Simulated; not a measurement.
# YbPb5: from a guess to a relaxed structure, part 2 of 2

Where does this trial cell of YbPb5 go when cell and atoms are let free?

DFT PBE, scalar-relativistic, plane waves, PAW.

**4. Spin check on a coarse mesh**

input.yaml

```yaml
crystal:
  lattice:
    - [0.0, 4.6362442901, 4.6362442901]
    - [4.6362442901, 0.0, 4.6362442901]
    - [4.6362442901, 4.6362442901, 0.0]
  atoms:
    - { symbol: Yb, position: [0.0, 0.0, 0.0], spin: 1.0 }
    - { symbol: Pb, position: [0.1235894309, 0.6254701897, 0.6254701897] }
    - { symbol: Pb, position: [0.6254701897, 0.1235894309, 0.6254701897] }
    - { symbol: Pb, position: [0.25, 0.25, 0.25] }
    - { symbol: Pb, position: [0.6254701897, 0.6254701897, 0.1235894309] }
    - { symbol: Pb, position: [0.6254701897, 0.6254701897, 0.6254701897] }
basis:
  ecutwfc: 420
kpoints:
  mp_grid: { grid: [4, 4, 4] }
hamiltonian:
  xc: pbe
scf:
  occupations: { method: gaussian, width: 0.1 }
  lower_state_search: "off"
output:
  forces: true
  stress: true
  eigenvalues: true
  populations: true
magnetization:
  spin_polarized: true
```

Command:

```bash
dft run input.yaml --threads 1 --pin off --max-ram 2560MiB --backend cpu --events-out ev --progress --plain --runs-dir out
```

Output, shortened:

```text
[...]
SCF converged after 22 iterations
Magnetization: -0.0000 μB (47.0000 up, 47.0000 down)
Absolute magnetization: 0.0000 μB (∫|ρ↑−ρ↓|, with the PAW one-centre terms)
Spin contamination: 0.0000 ħ² per cell (⟨S²⟩ above its minimum at these occupations)
Per-site moments (μB) at R_I (Å): [(-2.9159099248266773e-7, 1.585181129220066), (1.3556864862781937e-8, 1.3472201816817082), (1.3556864621535207e-8, 1.3472201816817082), (9.547122724234482e-8, 1.5862656208681933), (1.3556864773486716e-8, 1.3472201816817082), (1.3556865073382667e-8, [...]
Free energy (F): -73327.189689 eV
[...]
E sigma→0 (E₀):  -73327.185276 eV
Entropy (-TS):   -0.008825 eV (-1.471 meV/atom)
Fermi energy:    10.142684 eV
[...]
--- Forces (eV/Å), atoms counted from 1 ---
  atom   1  Yb    -0.00000000     0.00000000    -0.00000000
  atom   2  Pb     0.00295083    -0.00295083    -0.00295083
  atom   3  Pb    -0.00295083     0.00295083    -0.00295083
  atom   4  Pb    -0.00000000     0.00000000     0.00000000
  atom   5  Pb    -0.00295083    -0.00295083     0.00295083
  atom   6  Pb     0.00295083     0.00295083     0.00295083
[...]
--- Stress (GPa, compression-positive) ---
        0.215208      -0.000000      -0.000000
       -0.000000       0.215208       0.000000
       -0.000000       0.000000       0.215208
  P = ⅓ Tr σ = 0.2152 GPa (2.152 kbar)
--- Band table (eV; the first three rows and the last of 16) ---
[...]
--- Löwdin populations: 6 sites ---
  site symbol       q [e]    m [muB]
     0     Yb     23.8532    -0.0000
     1     Pb     13.9991     0.0000
     2     Pb     13.9991     0.0000
     3     Pb     13.9368     0.0000
     4     Pb     13.9991     0.0000
     5     Pb     13.9991     0.0000
  spilling = 0.002270 (of n_electrons = 94.000000)
```

Run time: 35 s. Hardware: 1 thread of Arm Neoverse V1, shared host; peak memory 0.51 GiB.

Per atom:

| atom | Löwdin electrons |
| --- | --- |
| Yb1 | 23.85 |
| Pb2 | 14.00 |
| Pb3 | 14.00 |
| Pb4 | 13.94 |
| Pb5 | 14.00 |
| Pb6 | 14.00 |

The Löwdin counts miss 0.21 of the 94 electrons, which the atomic orbitals do not span, so they are no charges.

The same cell is solved with trial moments on Yb. The largest site moment that stays is 0.00 μB and the cell's total 0.00 μB. The workflow keeps spin only above 0.25 μB on a site, so the next run goes without spin.

**5. Final relaxation**

The end of the coarse run is made exact in the group found at a tolerance of 0.06 Å and reduced to its primitive cell.

input.yaml, as its differences from that of step 4:

```diff
@@ -6,3 +6,3 @@
   atoms:
-    - { symbol: Yb, position: [0.0, 0.0, 0.0], spin: 1.0 }
+    - { symbol: Yb, position: [0.0, 0.0, 0.0] }
     - { symbol: Pb, position: [0.1235894309, 0.6254701897, 0.6254701897] }
@@ -15,3 +15,3 @@
 kpoints:
-  mp_grid: { grid: [4, 4, 4] }
+  mp_grid: { grid: [8, 8, 8] }
 hamiltonian:
@@ -20,3 +20,2 @@
   occupations: { method: gaussian, width: 0.1 }
-  lower_state_search: "off"
 output:
@@ -25,4 +24,10 @@
   eigenvalues: true
-  populations: true
-magnetization:
-  spin_polarized: true
+  write_density: true
+  write_potential: true
+  elf: true
+  volumetric_format: npy
+relax:
+  adjacent_minimum: "off"
+  f_tol: 0.01
+  max_steps: 80
+  cell: { stress_tol: 0.05 }
```

Command:

```bash
dft run input.yaml --threads 1 --pin off --max-ram 2560MiB --backend cpu --events-out ev --progress --plain --runs-dir out
```

Output, shortened:

```text
Warning: RAYON_NUM_THREADS=1 ignored (pool sized by the plan → 1); use --threads N
[...]
[... 4 set-up lines as earlier in the session ...]
[...]
Crystal: 6 atoms, lattice volume = 199.310 Å³
Basis set: ecut = 420 eV, 3839 PW (Γ), exchange–correlation on 90×90×90 points (8 copies of the dense FFT grid, shifted against one another)
Bands: 57, of which v1, the nominal top of the filled ones, is band 47 counted from 1 (46 counted from 0)
[... 1 set-up line as earlier in the session ...]
Space group: F-43m (ITA 216), of the structure as read, at distance tolerance 5.8e-5 Å
k-points: 29 of 512 (time reversal used)
[...]
  P = ⅓ Tr σ = 0.0054 GPa (0.054 kbar)
--- Band table (eV; the first three rows and the last of 29) ---
[...]
--- Relaxed structure (2 steps of the walk, 2 accepted, 1 SCFs on fresh bases) ---
  F+E_penalty+E_count = -73327.35209122 eV   max|allowed force component| = 5.336e-3 eV/Å   (the final SCF, on the basis selected at the relaxed cell)
  cell:  # Å, volume = 198.9506 Å³
    - [0.0, 4.633456481228904, 4.633456481228904]
    - [4.633456481228904, 6.114446439474708e-34, 4.633456481228904]
    - [4.633456481228904, 4.633456481228904, 7.1335208460538254e-34]
  atoms:
    - { symbol: Yb, position: [1.5590236473671507e-20, -1.559023647367152e-20, -2.5962277550551873e-34] }
    - { symbol: Pb, position: [0.1228996336152991, 0.6257001221282337, 0.6257001221282337] }
    - { symbol: Pb, position: [0.6257001221282337, 0.1228996336152991, 0.6257001221282337] }
    - { symbol: Pb, position: [0.25, 0.25, 0.25] }
    - { symbol: Pb, position: [0.6257001221282337, 0.6257001221282337, 0.1228996336152991] }
    - { symbol: Pb, position: [0.6257001221282337, 0.6257001221282337, 0.6257001221282337] }
```

Run time: 2 min. Hardware: 1 thread of Arm Neoverse V1, shared host; peak memory 0.57 GiB.

The steps of the relaxation:

| step | energy from step 1 (eV/cell) | largest force component (eV/Å) | pressure (GPa) | volume (Å³) |
| --- | --- | --- | --- | --- |
| 1 | 0.0000 | 0.0162 | -0.07 | 199.31 |
| 2 | -0.0003 | 0.0053 | 0.01 | 198.95 |
| 3 | -0.0002 | 0.0053 | 0.01 | 198.95 |

Step 1 is the start. Step 3 repeats the geometry before it on a plane-wave basis chosen anew for that cell, so its energy need not be comparable with the rows above.

Lengths and angles in the start's conventional setting:

|  | before | after | change |
| --- | --- | --- | --- |
| a (Å) | 9.272 | 9.267 | -0.1 % |
| b (Å) | 9.272 | 9.267 | -0.1 % |
| c (Å) | 9.272 | 9.267 | -0.1 % |
| volume (Å³/atom) | 33.22 | 33.16 | -0.2 % |
| shortest distance (Å) | 3.266 | 3.258 | -0.2 % |
| space group (0.01 Å) | F-43m | F-43m | same |

Forces and stress were held to the start's 24 operations: a distortion of lower symmetry was not tested.

The maps below are laid out on this run's own conventional cell (a, b, c = 9.267, 9.267, 9.267 Å).

Density in a lattice plane of the grid's cell (edges 9.27 and 9.27 Å, at 0.126 of the third edge), which holds Pb.

Ten even steps from ' ' (0.05 e/Å³) to '@' (8.09 e/Å³):
```
                            ..::..              
                          ..**@@**..            
                          ..**@@**..            
                            ..::..              
                                                
                                        ..::..  
                                      ..**@@**..
                                      ..**@@**..
                                        ..::..  
                                                
    ..::..                                      
  ..**@@**..                                    
  ..**@@**..                                    
    ..::..                                      
                                                
                ..::..                          
              ..**@@**..                        
              ..**@@**..                        
                ..::..                          
                                                
```
Columns run along the first of these edges and rows up along the second, over one cell in 24 and 20 even steps from the bottom left corner. Atoms in the plane (fractional): Pb at (0.13, 0.37), Pb at (0.63, 0.87), Pb at (0.37, 0.13), Pb at (0.87, 0.63).

ELF in the same plane.

Ten even steps from '0' (0.01) to '9' (0.40):
```
221244455555799799975212
111355443336892029986421
334577764336992029876654
645688887435899799766777
754688988645799987678999
853478888654677766799799
963346777543345667892029
863334455311112468992029
755555444212221257999799
578998764113431146789987
799799975212221244455555
892029986421111355443336
992029876654334577764336
899799766777645688887435
799987678999754688988645
677766799799853478888654
345667892029963346777543
112468992029863334455311
221257999799755555444212
431146789987578998764113
```
Columns run along the first of these edges and rows up along the second, over one cell in 24 and 20 even steps from the bottom left corner. Atoms in the plane (fractional): Pb at (0.13, 0.37), Pb at (0.63, 0.87), Pb at (0.37, 0.13), Pb at (0.87, 0.63).

Both are smooth fields of the valence electrons: close to the nuclei they are not physical.

**6. Changing settings: mp_grid.shift [0.5, 0.5, 0.5], occupations.width 0.15, accuracy medium, ecutwfc left out**

input.yaml

```yaml
crystal:
  lattice:
    - [0.0, 4.6334564812, 4.6334564812]
    - [4.6334564812, 0.0, 4.6334564812]
    - [4.6334564812, 4.6334564812, 0.0]
  atoms:
    - { symbol: Yb, position: [0.0, 0.0, 0.0] }
    - { symbol: Pb, position: [0.1228996336, 0.6257001221, 0.6257001221] }
    - { symbol: Pb, position: [0.6257001221, 0.1228996336, 0.6257001221] }
    - { symbol: Pb, position: [0.25, 0.25, 0.25] }
    - { symbol: Pb, position: [0.6257001221, 0.6257001221, 0.1228996336] }
    - { symbol: Pb, position: [0.6257001221, 0.6257001221, 0.6257001221] }
kpoints:
  mp_grid: { grid: [8, 8, 8], shift: [0.5, 0.5, 0.5] }
hamiltonian:
  xc: pbe
scf:
  occupations: { method: gaussian, width: 0.15 }
output:
  forces: true
  eigenvalues: true
  stress: true
accuracy: medium
```

Command:

```bash
dft run input.yaml --threads 1 --pin off --max-ram 2560MiB --backend cpu --events-out ev --progress --plain --runs-dir out
```

Output, shortened:

```text
Warning: crystal.symmetry: narrowed to the stabiliser of the k-point mesh — unitary ops 24 → 6; excluded 18 operations that carry a point of the 8×8×8 mesh (shift [0.5, 0.5, 0.5]) off the mesh (the run samples exactly the mesh kpoints.mp_grid names, as under crystal.symmetry.detect: [...]
Warning: RAYON_NUM_THREADS=1 ignored (pool sized by the plan → 1); use --threads N
[...]
[... 4 set-up lines as earlier in the session ...]
[...]
Crystal: 6 atoms, lattice volume = 198.951 Å³
Basis set: ecut = 420 eV, 3839 PW (Γ), exchange–correlation on 90×90×90 points (8 copies of the dense FFT grid, shifted against one another)
Bands: 57, of which v1, the nominal top of the filled ones, is band 47 counted from 1 (46 counted from 0)
Symmetry: 6 space group operations
k-points: 60 of 512 (time reversal used)
[...]
SCF iter   1: F=—  HF=-73327.393756 eV  |F-HF|=—  |Δ(HF+E_count)|=         —  Δρ=5.64e-3  dr2=7.70e-2  ethr=1.77e-3  ⟨swp⟩=7.2  Hψ=14353  notcnv=0
[...]
SCF iter   8: F=-73327.378531 eV  HF=-73327.378531 eV  |F-HF|=3.57e-8  |Δ(HF+E_count)|=   9.25e-8  Δρ=4.66e-6  dr2=5.47e-8  ethr=1.06e-10  ⟨swp⟩=11.0  Hψ=20950  notcnv=0
[...]
SCF converged after 8 iterations
Free energy (F): -73327.378531 eV
[...]
E sigma→0 (E₀):  -73327.359464 eV
Entropy (-TS):   -0.038134 eV (-6.356 meV/atom)
Fermi energy:    10.094983 eV
[...]
--- Forces (eV/Å), atoms counted from 1 ---
  atom   1  Yb    -0.00409817    -0.00409817    -0.00409817
  atom   2  Pb    -0.00724421     0.01173096     0.01173096
  atom   3  Pb     0.01173096    -0.00724421     0.01173096
  atom   4  Pb     0.00671323     0.00671323     0.00671323
  atom   5  Pb     0.01173096     0.01173096    -0.00724421
  atom   6  Pb    -0.01883844    -0.01883844    -0.01883844
[...]
--- Stress (GPa, compression-positive) ---
        0.026354       0.063785       0.063785
        0.063785       0.026354       0.063785
        0.063785       0.063785       0.026354
  P = ⅓ Tr σ = 0.0264 GPa (0.264 kbar)
--- Band table (eV; the first three rows and the last of 60) ---
[...]
```

It took 70 s on 1 thread of Arm Neoverse V1, shared host; peak memory 0.72 GiB.

| run | ending | energy change | pressure (GPa) | gap (eV) | force (eV/Å) | cycles | time |
| --- | --- | --- | --- | --- | --- | --- | --- |
| step 5 | converged | 0 | 0.0 | 0.00 | 0.01 | - | 2 min |
| variant | converged | -2.7 meV/atom (σ→0) | 0.0 | 0.00 | 0.03 | 8 | 70 s |

Changing the k-point mesh, smearing and accuracy level moves the energy by -2.7 meV/atom (σ→0 values), and the largest force goes from 0.01 to 0.03 eV/Å. More than one kind of setting changed, and this run alone doesn't tell their shares apart.

**7. Results**

This closing draws on all 2 parts. Changes of volume or cell count from the first structure of part 1.

| quantity | value |
| --- | --- |
| symmetry at the end (tolerance 0.05 Å) | space group F-43m (No. 216) |
| conventional cell | a = 9.267 Å, b = 9.267 Å, c = 9.267 Å, α = 90.00°, β = 90.00°, γ = 90.00° |
| volume | 33.16 Å³/atom |
| energy over the elements | -0.04 eV/atom |
| gap on the mesh | none (metal) |

The space group F-43m (No. 216) is kept, and the volume per atom grows by 17.3 % from the first guess. The formation energy of this structure is too near zero to say whether it is bound against the elements. No finished test with a distortion of lower symmetry is shown, so the end may be a saddle point. The runs treat Pb, Yb without spin-orbit coupling. Where the f shell of Ce or Yb is open, it has no Hubbard U here, which places its levels poorly. Other magnetic orders were not searched.
